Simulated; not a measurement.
# Sn4As3: one candidate structure

Aim: relax Sn4As3 from this start, structure reported for this formula (R-3m, No. 166), and see where it ends.

Computed with an electronic-structure code (DFT PBE, scalar-relativistic, plane waves, PAW, unless a step's input says otherwise).

## Step 1: The system as given

It takes space group R-3m (No. 166, trigonal). The conventional cell has a = 4.083 Å, b = 4.083 Å, c = 36.002 Å, α = 90.00°, β = 90.00°, γ = 120.00°. Sn (site symmetry 3m) is surrounded by 3 Sn at 2.91 Å and 3 As at 2.92 Å. Around Sn (site symmetry 3m) lie 6 As at 2.92 Å. Around As (site symmetry -3m) lie 6 Sn at 2.92 Å. Around As (site symmetry 3m) lie 6 Sn at 2.92 Å.

Coordinates:

```xyz
7
Lattice="2.0417 1.1788 12.0006 -2.0417 1.1788 12.0006 0.0000 -2.3575 12.0006" Properties=species:S:1:pos:R:3 pbc="T T T"
Sn    0.0000    0.0000   30.8572
Sn    0.0000    0.0000    5.1447
Sn    0.0000    0.0000   25.7161
Sn    0.0000    0.0000   10.2857
As    0.0000    0.0000    0.0000
As    0.0000    0.0000   20.5715
As    0.0000    0.0000   15.4304
```

## Step 2: A first look at the start

Contents of input.yaml:

```yaml
crystal:
  lattice:
    - [2.0416873406, 1.1787687357, 12.0006231544]
    - [-2.0416873406, 1.1787687357, 12.0006231544]
    - [0.0, -2.3575374713, 12.0006231544]
  atoms:
    - { symbol: Sn, position: [0.8571, 0.8571, 0.8571] }
    - { symbol: Sn, position: [0.1429, 0.1429, 0.1429] }
    - { symbol: Sn, position: [0.7143, 0.7143, 0.7143] }
    - { symbol: Sn, position: [0.2857, 0.2857, 0.2857] }
    - { symbol: As, position: [0.0, 0.0, 0.0] }
    - { symbol: As, position: [0.5714, 0.5714, 0.5714] }
    - { symbol: As, position: [0.4286, 0.4286, 0.4286] }
basis:
  ecutwfc: 420
kpoints:
  mp_grid: { grid: [6, 6, 6] }
hamiltonian:
  xc: pbe
scf:
  occupations: { method: gaussian, width: 0.1 }
  lower_state_search: "off"
output:
  forces: true
  stress: true
  eigenvalues: true
```

Launch:

```sh
$ dft run input.yaml --threads 1 --pin off --max-ram 2560MiB --backend cpu --events-out ev --progress --plain --runs-dir out
```

The program printed (excerpt; [...] marks lines left out):

```text
Warning: RAYON_NUM_THREADS=1 ignored (pool sized by the plan → 1); use --threads N
[...]
Pseudopotentials: kind: paw
Pseudopotential: Sn, paw, valence charge 14, recommended cutoff 420 eV (normal), Sn.paw
Pseudopotential: As, paw, valence charge 15, recommended cutoff 420 eV (normal), As.paw
Functional definition: PBE
[...]
Crystal: 7 atoms, lattice volume = 173.290 Å³
Basis set: ecut = 420 eV, 3401 PW (Γ), FFT grids on a1−a3, a2−a3, a3, exchange–correlation on 60×60×180 points (8 copies of the dense FFT grid, shifted against one another)
Bands: 61, of which v1, the nominal top of the filled ones, is band 51 counted from 1 (50 counted from 0)
Symmetry: 12 space group operations
[...]
Free energy (F): -38665.332771 eV
[...]
E sigma→0 (E₀):  -38665.326963 eV
Entropy (-TS):   -0.011616 eV (-1.659 meV/atom)
Fermi energy:    10.500995 eV
[...]
--- Forces (eV/Å), atoms counted from 1 ---
  atom   1  Sn    -0.00000000     0.00000000     1.55810571
  atom   2  Sn     0.00000000    -0.00000000    -1.55810571
  atom   3  Sn     0.00000000    -0.00000000    -0.24679926
  atom   4  Sn    -0.00000000     0.00000000     0.24679926
  atom   5  As     0.00000000     0.00000000     0.00000000
  atom   6  As    -0.00000000    -0.00000000    -0.41769865
  atom   7  As     0.00000000     0.00000000     0.41769865
[...]
--- Stress (GPa, compression-positive) ---
        1.905299       0.000000      -0.000000
        0.000000       1.905299      -0.000000
       -0.000000      -0.000000       0.340115
  P = ⅓ Tr σ = 1.3836 GPa (13.836 kbar)
--- Band table (eV; the first three rows and the last of 32) ---
[...]
```

It took 16 s on 1 thread of Intel Xeon Platinum 8375C at 2.90GHz (Ice Lake), shared host; peak memory 0.62 GiB.

The probe gives pressure 1.4 GPa, largest force 1.56 eV/Å, gap on this mesh none (metal). With stress or forces this large, a rough relaxation on a coarse mesh goes ahead of the careful one.

(Part 1 of 4 ends here.)
